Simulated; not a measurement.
**In3Cu: the effect of functional**

Crystal: In3Cu.

```
In Cu
1.0
     4.39126    0.00000    0.00000
     0.00000    4.39126    0.00000
     0.00000    0.00000    4.39126
In Cu
3 1
Direct
  0.50000 0.50000 0.00000
  0.50000 0.00000 0.50000
  0.00000 0.50000 0.50000
  0.00000 0.00000 0.00000
```

The cell comes from a database or a generator and needn't be the stable form of this composition.

The cell isn't the ideal one: volume scaled by 0.94.

Alike in all runs:

| Property | Result |
| --- | --- |
| Program | unnamed code |
| Task | single point |
| Potentials or basis | built-in PAW |
| k mesh | 6 × 6 × 6 |
| Occupations | fermi-dirac, width 0.05 eV |
| Spin | no spin polarisation |

```tsv
functional	cutoff	pressure (GPa)
LDA	420 eV (not typed: the program's choice for these potentials)	-2.2
r2SCAN	500 eV (not typed: the program's choice for these potentials)	?
PBE	420 eV (not typed: the program's choice for these potentials)	4.2
```

Q: What does the run with functional r2SCAN give?

A: Pressure 1.4 GPa.

Caveats: the PAW data sets come from PBE, with cores solved anew for the run's functional, which leaves a small shift of forces and pressure (some runs).

Wall-clock times with 4 atoms in the input: PBE single point, 3.7 s; LDA single point, 5.5 s; r2SCAN single point, 10 s. They ran on 2 threads of Intel Xeon at 2.5 GHz (Skylake/Cascade Lake). The times give a sense of scale, and aren't a controlled comparison. The hosts were shared with other jobs. The program was a development build.
